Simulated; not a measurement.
# NbN: stress in a strained cell

Aim: deform NbN (equal xx and yy strain of +1 %) and compute stress, forces and field gradients with LAPW, PAW and all-electron datasets made for the crystal.

Method: DFT PBEsol, scalar-relativistic.

## Step 1: The structure to begin with

It takes space group Fm-3m (No. 225, cubic). The conventional cell has a = 4.389 Å, b = 4.389 Å, c = 4.389 Å, α = 90.00°, β = 90.00°, γ = 90.00°. Nb (site symmetry m-3m) has 6 N at 2.19 Å as nearest neighbours. Around N (site symmetry m-3m) lie 6 Nb at 2.19 Å.

Structure file:

```xyz
2
Lattice="0.0000 2.1945 2.1945 2.1945 0.0000 2.1945 2.1945 2.1945 0.0000" Properties=species:S:1:pos:R:3 pbc="T T T"
Nb    2.1945    2.1945    2.1945
N     0.0000    0.0000    0.0000
```

Atoms are numbered in the order of the input: Nb1, N2.

## Step 2: After the deformation

Space group Fm-3m before, I4/mmm after.

## Step 3: All-electron LAPW

input.yaml

```yaml
crystal:
  lattice:
    - [0.0, 2.216445, 2.1945]
    - [2.216445, 0.0, 2.1945]
    - [2.216445, 2.216445, 0.0]
  atoms:
    - { symbol: Nb, position: [0.5, 0.5, 0.5] }
    - { symbol: "N", position: [0.0, 0.0, 0.0] }
kpoints:
  mp_grid: { grid: [14, 14, 14] }
  band_path:
    path:
      - [0.0, 0.0, 0.0]
      - [0.0, 0.5, 0.5]
      - [0.25, 0.75, 0.5]
      - [0.0, 0.5, 0.0]
      - [0.0, 0.0, 0.0]
      - [0.5, 0.5, 0.0]
      - [0.3775125, 0.6224875, 0.0]
      - [-0.3775125, 0.3775125, 0.0]
      - [0.0, 0.0, 0.0]
    npoints: 5
scf:
  occupations: { method: fermi_dirac, width: 0.08 }
hamiltonian:
  xc: pbesol
  pseudopotentials: { kind: all_electron, lapw: { basis_error: 0.001 } }
output:
  forces: true
  stress: true
  eigenvalues: true
```

Launch:

```sh
> dft run input.yaml --threads 1 --pin off --max-ram 3072MiB --backend cpu --events-out ev --progress --plain --runs-dir out
```

The program printed:

```text
LAPW: plane waves up to 9.090 Å⁻¹, error target 1.0e-3 eV per atom; small_component_spin mean_spin; N in spheres of 0.997 Å, 7 of its electrons in bands, Dirac shells []; Nb in spheres of 1.198 Å, 31 of its electrons in bands, Dirac shells []
Engine: dft
Pseudopotentials: kind: all_electron
Pseudopotential: Nb, LAPW, valence charge 31, Koelling and Harmon's equation, gaussian nucleus
Pseudopotential: N, LAPW, valence charge 7, Koelling and Harmon's equation, gaussian nucleus
Functional definition: PBEsol
  exchange = pbesol_x
  correlation = pbesol_c
Crystal: 2 atoms, lattice volume = 21.562 Å³
Basis set: ecut = 314.795695323186 eV, 283 PW (Γ), exchange–correlation at level 2
Bands: 23, of which v1, the nominal top of the filled ones, is band 19 counted from 1 (18 counted from 0)
Symmetry: 16 space group operations
Space group: I4/mmm (ITA 139), of the structure as read, at distance tolerance 2.8e-5 Å
k-points: 244 of 2744
Non-local potential: Nb, projectors of the file, none
Non-local potential: N, projectors of the file, none
Initial density: superposition of atomic densities (chi_scale 0.1, normalization cell, long waves kept (reshape's long-wave potential 0.00 eV rms))
Initial wavefunctions: plane waves of lowest kinetic energy (no species holds an atomic orbital)
Functional: x = pbesol(κ = 0.804, μ = 0.12345679012345678), c = pbesol(β = 0.046)
iter 1 solved again at ethr=1.84e-2 eV; its pass at ethr=1.00e-1 eV (dr2=6.98e0 eV) is discarded
SCF iter   1: F=—  HF=-105379.099411 eV  |F-HF|=—  |Δ(HF+E_count)|=         —  Δρ=1.60e-1  dr2=6.98e0  ethr=1.84e-2  ⟨swp⟩=2.0  Hψ=67453  notcnv=0
automatic band count: the SCF goes on with 27 bands, as 23 were too few: the levels above may hold too much charge
preconditioner: auto → Kerker (q_TF=auto, 2.999 Å⁻¹)  [metal: Δε(μ)=0.012 eV  Ē_g=24.534 eV  σ=0.080 eV  W_gap=0.04  n_scr=14 (ndim 8)  ℏωp=32.0 eV  f_vac=0.000  D(μ)=0.81/eV (n_scr^D=8)]
iter 2 solved again at ethr=3.42e-4 eV; its pass at ethr=1.84e-2 eV (dr2=1.30e-1 eV) is discarded
SCF iter   2: F=—  HF=-105376.027252 eV  |F-HF|=—  |Δ(HF+E_count)|=    3.07e0  Δρ=2.77e-2  dr2=1.30e-1  ethr=3.42e-4  ⟨swp⟩=2.0  Hψ=32005  notcnv=0
SCF iter   3: F=—  HF=-105375.928823 eV  |F-HF|=—  |Δ(HF+E_count)|=   9.84e-2  Δρ=4.10e-2  dr2=5.13e-1  ethr=3.41e-4  ⟨swp⟩=2.3  Hψ=20356  notcnv=0
SCF iter   4: F=—  HF=-105375.842682 eV  |F-HF|=—  |Δ(HF+E_count)|=         —  Δρ=7.57e-3  dr2=5.25e-3  ethr=3.41e-4  ⟨swp⟩=2.0  Hψ=18583  notcnv=0
the basis was enlarged: its passes take 155.6 KiB over the memory plan, 1 of 1 planned eigensolver slots
SCF iter   5: F=—  HF=-105375.836554 eV  |F-HF|=—  |Δ(HF+E_count)|=   6.13e-3  Δρ=2.77e-3  dr2=1.88e-3  ethr=1.38e-5  ⟨swp⟩=2.1  Hψ=18476  notcnv=0
SCF iter   6: F=—  HF=-105375.835865 eV  |F-HF|=—  |Δ(HF+E_count)|=   6.89e-4  Δρ=1.00e-3  dr2=3.03e-4  ethr=4.95e-6  ⟨swp⟩=2.0  Hψ=18428  notcnv=0
SCF iter   7: F=—  HF=-105375.835814 eV  |F-HF|=—  |Δ(HF+E_count)|=   5.06e-5  Δρ=3.17e-4  dr2=2.44e-5  ethr=7.96e-7  ⟨swp⟩=2.0  Hψ=18428  notcnv=0
SCF iter   8: F=—  HF=-105375.835808 eV  |F-HF|=—  |Δ(HF+E_count)|=   6.07e-6  Δρ=1.31e-4  dr2=4.91e-6  ethr=6.43e-8  ⟨swp⟩=2.0  Hψ=18428  notcnv=0
SCF iter   9: F=-105375.835807 eV  HF=-105375.835807 eV  |F-HF|=5.20e-8  |Δ(HF+E_count)|=   1.66e-6  Δρ=1.85e-5  dr2=6.70e-8  ethr=1.29e-8  ⟨swp⟩=2.0  Hψ=18428  notcnv=0
SCF 1 converged in 9 iterations: F = -105375.835807 eV  dr2 = 6.70e-8
NSCF: frozen V_eff on 41 k-points
SCF converged after 9 iterations
Free energy (F): -105375.835807 eV
Harris-Foulkes:  -105375.835807 eV  (|F-HF|=5.20e-8)
Internal energy: -105375.814418 eV  (E = F + TS)
E sigma→0 (E₀):  -105375.825112 eV
Entropy (-TS):   -0.021388 eV (-10.694 meV/atom)
Fermi energy:    21.914500 eV
--- Per-component energies (eV) ---
  E_band       = -5177.993744
  E_kinetic    = 108951.821913
  E_xc         = -3365.099843
  E_electrostatic = -210962.536488  (all electrons and nuclei)
  E_smearing   = -0.021388  (= −TS)
  E_closure    = 0.000000  (closes the sum)
  E_atoms      = -105353.996438  (free atoms, spherical and without spin; not in F)
  Σ components = -105375.835807   (vs F -105375.835807, Δ=0.00e0)
  Basis errors (estimates in eV, not in F): energy 3.7e-4 per atom: plane waves 3.3e-4 (1.9e-4 summed), levels above the bands 4.9e-89, relativity 9.0e-9, radial functions 3.9e-5, core shells 8.7e-13; eigenvalues (radial functions only) 1.2e-5; not estimated: angular momenta, meshes, grids; target (lapw.basis_error) 1.0e-3; muffin-tin radii N 0.997 Å, Nb 1.198 Å
--- Forces (eV/Å), atoms counted from 1 ---
  atom   1  Nb    -0.00000000    -0.00000000    -0.00000000
  atom   2  N      0.00000000     0.00000000    -0.00000000
  max |Σ_I F_I| component: 3.16e-30 eV/Å
--- Stress (GPa, compression-positive) ---
       -9.647326       0.000000       0.000000
        0.000000      -9.647326       0.000000
        0.000000       0.000000      -4.830510
  P = ⅓ Tr σ = -8.0417 GPa (-80.417 kbar)
--- Band table (eV; the first three rows and the last of 244) ---
  k-point 0: bands = ["-414.1977", "-354.5766", "-322.3356", "-322.3356", "-322.3349", "-172.2111", "-172.2098", "-172.1883", "-172.1883", "-172.1883", "-34.3424", "-10.0486", "-10.0462", "-10.0462", "4.4757", "18.6385", "18.6385", "18.6832", "19.9105", "19.9105", "20.0214", "21.7034", "21.8087", "25.0083", "31.2377", "44.1709", "44.4042"]
  k-point 1: bands = ["-414.1977", "-354.5766", "-322.3356", "-322.3356", "-322.3349", "-172.2111", "-172.2098", "-172.1883", "-172.1883", "-172.1883", "-34.3361", "-10.1014", "-10.0519", "-10.0511", "4.5852", "18.0539", "18.1784", "18.2148", "20.1033", "20.1495", "20.2770", "22.2153", "22.3274", "25.3144", "31.5678", "43.1564", "43.6711"]
  k-point 2: bands = ["-414.1977", "-354.5766", "-322.3356", "-322.3356", "-322.3349", "-172.2111", "-172.2098", "-172.1883", "-172.1883", "-172.1883", "-34.3185", "-10.2508", "-10.0647", "-10.0634", "4.8955", "16.9475", "17.3447", "17.3761", "20.5146", "20.5535", "20.7024", "23.3508", "23.4770", "26.0791", "32.4400", "41.2894", "42.0797"]
  k-point 243: bands = ["-414.1977", "-354.5766", "-322.3356", "-322.3356", "-322.3349", "-172.2111", "-172.2098", "-172.1883", "-172.1883", "-172.1883", "-34.1694", "-10.8875", "-10.3811", "-10.3811", "5.1918", "16.2830", "16.9387", "17.9441", "17.9441", "23.4851", "24.6924", "24.6924", "25.9150", "31.1948", "31.2401", "38.2485", "38.2485"]
```

Wall time 38 s (1 thread of Intel Xeon Platinum 8488C (Sapphire Rapids), shared host); peak memory 0.68 GiB.

Read from it: pressure -8.04 GPa; no gap.

## Step 4: PAW with frozen cores

input.yaml

```yaml
crystal:
  lattice:
    - [0.0, 2.216445, 2.1945]
    - [2.216445, 0.0, 2.1945]
    - [2.216445, 2.216445, 0.0]
  atoms:
    - { symbol: Nb, position: [0.5, 0.5, 0.5] }
    - { symbol: "N", position: [0.0, 0.0, 0.0] }
kpoints:
  mp_grid: { grid: [14, 14, 14] }
scf:
  occupations: { method: fermi_dirac, width: 0.08 }
hamiltonian:
  xc: pbesol
  pseudopotentials: { kind: paw }
output:
  forces: true
  stress: true
  eigenvalues: true
  efg: { contact_densities: true }
  write_density: true
  write_potential: true
  elf: true
  volumetric_format: npy
```

Launch:

```sh
> dft run input.yaml --threads 1 --pin off --max-ram 3072MiB --backend cpu --events-out ev --progress --plain --runs-dir out
```

The program printed:

```text
Nb: output.efg is read without spin–orbit coupling, which moves field gradients at and beside such atoms by some per cent and up to a factor of two; PAW files take it under magnetization.noncollinear and magnetization.spin_orbit
[... 1 set-up line as earlier in the session ...]
Pseudopotentials: kind: paw
Pseudopotential: Nb, paw, valence charge 13, recommended cutoff 420 eV (normal)
Pseudopotential: N, paw, valence charge 5, recommended cutoff 420 eV (normal)
[... 3 set-up lines as earlier in the session ...]
Crystal: 2 atoms, lattice volume = 21.562 Å³
Basis set: ecut = 420 eV, 411 PW (Γ), exchange–correlation on 48×48×48 points (8 copies of the dense FFT grid, shifted against one another)
Bands: 13, of which v1, the nominal top of the filled ones, is band 9 counted from 1 (8 counted from 0)
[... 2 set-up lines as earlier in the session ...]
k-points: 244 of 2744
Non-local potential: Nb, projectors of the file, l = 0: 3, l = 1: 2, l = 2: 2, l = 3: 1
Non-local potential: N, projectors of the file, l = 0: 2, l = 1: 2, l = 2: 1
PAW form: soft (Blöchl's): semilocal exchange-correlation on the pseudo side does not see the compensation charge
PAW frozen core: Nb, regenerated for the run's functional, and the local potential with it (the file was generated under x = pbe(κ = 0.804, μ = 0.2195149727645171), c = pbe(β = 0.06672455060314922))
PAW frozen core: N, regenerated for the run's functional, and the local potential with it (the file was generated under x = pbe(κ = 0.804, μ = 0.2195149727645171), c = pbe(β = 0.06672455060314922))
PAW one-centre angular grid: Nb, 590 points (default); XC on 64 Gauss nodes
PAW one-centre angular grid: N, 110 points (default); XC on 64 Gauss nodes
Initial density: superposition of atomic densities (neutral atoms: chi_scale 0, normalization atom), corrected by the library's trained network
Initial wavefunctions: pseudopotential atomic-orbital guess
[... 1 set-up line as earlier in the session ...]
SCF iter   1: F=—  HF=-4876.249478 eV  |F-HF|=—  |Δ(HF+E_count)|=         —  Δρ=1.17e-2  dr2=2.89e-2  ethr=1.77e-3  ⟨swp⟩=5.1  Hψ=37094  notcnv=0  defer=22
automatic band count: the SCF goes on with 17 bands, as 13 were too few: the levels above may hold too much charge
preconditioner: auto → none  [metal: Δε(μ)=0.030 eV  Ē_g=14.752 eV  σ=0.080 eV  W_gap=0.09  n_scr=8 (ndim 8)  ℏωp=25.3 eV  f_vac=0.000  D(μ)=1.02/eV (n_scr^D=14)  sad-step TF]
SCF iter   2: F=—  HF=-4876.245091 eV  |F-HF|=—  |Δ(HF+E_count)|=   4.39e-3  Δρ=7.53e-3  dr2=1.31e-2  ethr=1.61e-4  ⟨swp⟩=1.0  Hψ=6103  notcnv=0  defer=42
SCF iter   3: F=—  HF=-4876.241999 eV  |F-HF|=—  |Δ(HF+E_count)|=   3.09e-3  Δρ=8.00e-4  dr2=8.11e-5  ethr=7.28e-5  ⟨swp⟩=2.0  Hψ=4683  notcnv=0  defer=43
SCF iter   4: F=—  HF=-4876.241975 eV  |F-HF|=—  |Δ(HF+E_count)|=   2.46e-5  Δρ=1.34e-4  dr2=3.21e-6  ethr=4.50e-7  ⟨swp⟩=2.2  Hψ=5721  notcnv=0  defer=45
iter 5 did not close the SCF: its close was put off for the readings that it lacked (scf_convergence_deferred on its scf_iter line)
SCF iter   5: F=-4876.241974 eV  HF=-4876.241974 eV  |F-HF|=2.16e-8  |Δ(HF+E_count)|=   4.21e-7  Δρ=1.48e-5  dr2=3.02e-8  ethr=1.78e-8  ⟨swp⟩=2.1  Hψ=4786  notcnv=0  defer=47
SCF iter   6: F=-4876.241974 eV  HF=-4876.241974 eV  |F-HF|=1.03e-10  |Δ(HF+E_count)|=   6.93e-9  Δρ=1.51e-6  dr2=9.60e-11  ethr=1.68e-10  ⟨swp⟩=8.1  Hψ=22902  notcnv=0
SCF 1 converged in 6 iterations: F = -4876.241974 eV  dr2 = 9.60e-11
SCF converged after 6 iterations
Free energy (F): -4876.241974 eV
Harris-Foulkes:  -4876.241974 eV  (|F-HF|=1.03e-10)
Internal energy: -4876.220576 eV  (E = F + TS)
E sigma→0 (E₀):  -4876.231275 eV
Entropy (-TS):   -0.021398 eV (-10.699 meV/atom)
Fermi energy:    20.064750 eV
--- Per-component energies (eV) ---
  E_band       = -17.765873
  E_kinetic    = 526.674157
  E_local      = -734.369007  (includes V_loc(G=0)·N_el)
  E_nonlocal   = 165.450054
  E_hartree    = 220.696615
  E_xc         = -235.121970
  E_vxc        = -290.065183  (∫ρ·V_xc dr)
  E_paw        = -3139.503314  (= ΣΔE_a)
  E_vpaw       = -126.849060  (= ΣTr[D̂ρ^β])
  E_aug_tail   = 0.000087  (compensation charges beyond the density's cutoff)
  E_ewald      = -1680.264006
  E_core_change = 0.216808  (= ΣΔE_core)
  E_smearing   = -0.021398  (= −TS)
  E_closure    = 0.000000  (closes the sum)
  Σ components = -4876.241974   (vs F -4876.241974, Δ=0.00e0)
--- Forces (eV/Å), atoms counted from 1 ---
  atom   1  Nb     0.00000000     0.00000000    -0.00000000
  atom   2  N     -0.00000000     0.00000000     0.00000000
  max |Σ_I F_I| component: 2.37e-29 eV/Å
--- Stress (GPa, compression-positive) ---
       -9.594258       0.000000       0.000000
        0.000000      -9.594258       0.000000
        0.000000      -0.000000      -4.768975
  P = ⅓ Tr σ = -7.9858 GPa (-79.858 kbar)
--- PAW observables at the nuclei: V_zz in 10²¹ V/m², potentials from the cell's mean, atoms counted from 1 ---
  atom   1  Nb V_zz =    -1.713552   η = 0.0000   by run symmetry: allowed
            electrostatic potential = -6145.006596 V   contact ρ = 540025.496069 e/Å³
  atom   2  N  V_zz =    -0.362495   η = 0.0000   by run symmetry: allowed
            electrostatic potential = -525.329684 V   contact ρ = 1404.407193 e/Å³
--- Band table (eV; the first three rows and the last of 244) ---
  k-point 0: bands = ["-36.1918", "-11.9017", "-11.8992", "-11.8992", "2.6244", "16.7904", "16.7904", "16.8351", "18.0630", "18.0630", "18.1737", "19.8585", "19.9639", "23.1490", "29.3819", "42.3184", "42.5519"]
  k-point 1: bands = ["-36.1855", "-11.9544", "-11.9049", "-11.9040", "2.7340", "16.2055", "16.3305", "16.3669", "18.2556", "18.3017", "18.4292", "20.3697", "20.4819", "23.4554", "29.7119", "41.3029", "41.8195"]
  k-point 2: bands = ["-36.1679", "-12.1038", "-11.9175", "-11.9163", "3.0445", "15.0990", "15.4967", "15.5280", "18.6666", "18.7055", "18.8545", "21.5042", "21.6304", "24.2208", "30.5838", "39.4342", "40.2280"]
  k-point 243: bands = ["-36.0184", "-12.7399", "-12.2338", "-12.2338", "3.3422", "14.4334", "15.0928", "16.0945", "16.0945", "21.6389", "22.8412", "22.8412", "24.0597", "29.3425", "29.3947", "36.3922", "36.3922"]
```

It took 6 s on 1 thread of Intel Xeon Platinum 8488C (Sapphire Rapids), shared host; peak memory 0.44 GiB.

In short: pressure -7.99 GPa; no gap; Vzz Nb1 -1.71 (η = 0.00), N2 -0.36 (η = 0.00) (10²¹ V/m²).

The fields are shown in the conventional cell of this run's space group, carried over from its grid by interpolation.

Density in a lattice plane of the grid's cell (edges 3.13 and 4.39 Å, at 0.000 of the third edge), which holds Nb and N.

Ten even steps from ' ' (0.14 e/Å³) to '@' (5.11 e/Å³):
```
****++--..                  ..--++**
++==--::..                  ..::--==
::::....                      ....::
....                              ..
                                    
::....                          ....
++==--::..                  ..::--==
@@%%##++::..              ..::++##%%
@@@@@@##==..              ..==##@@@@
%%@@@@##==::              ::==##@@@@
@@@@@@##==..              ..==##@@@@
@@%%##++::..              ..::++##%%
++==--::..                  ..::--==
::....                          ....
                                    
....                              ..
::::....                      ....::
++==--::..                  ..::--==
****++--..                  ..--++**
****++--::..              ..::--++**
```
Columns run along the first of these edges and rows up along the second, over one cell in 18 and 20 even steps from the bottom left corner. Atoms in the plane (fractional): Nb at (0.00, 0.50), N at (0.00, 0.00).

ELF in the same plane.

Ten even steps from '0' (0.01) to '9' (0.79):
```
247998532223589974
899997532223579999
999875422222457899
666543322222334566
222222222222222222
444322112221122344
888643112221134688
899974212221247999
458986312221368985
027996312221369972
458986312221368985
899974212221247999
888643112221134688
444322112221122344
222222222222222222
666543322222334566
999875422222457899
899997532223579999
247998532223589974
016998632223689961
```
Columns run along the first of these edges and rows up along the second, over one cell in 18 and 20 even steps from the bottom left corner. Atoms in the plane (fractional): Nb at (0.00, 0.50), N at (0.00, 0.00).

Both are smooth fields of the valence electrons: close to the nuclei they are not physical.

The highest ELF values outside the cores: 0.80 in the shell around N, 0.6 Å from N.

[end of part 1 of 2]
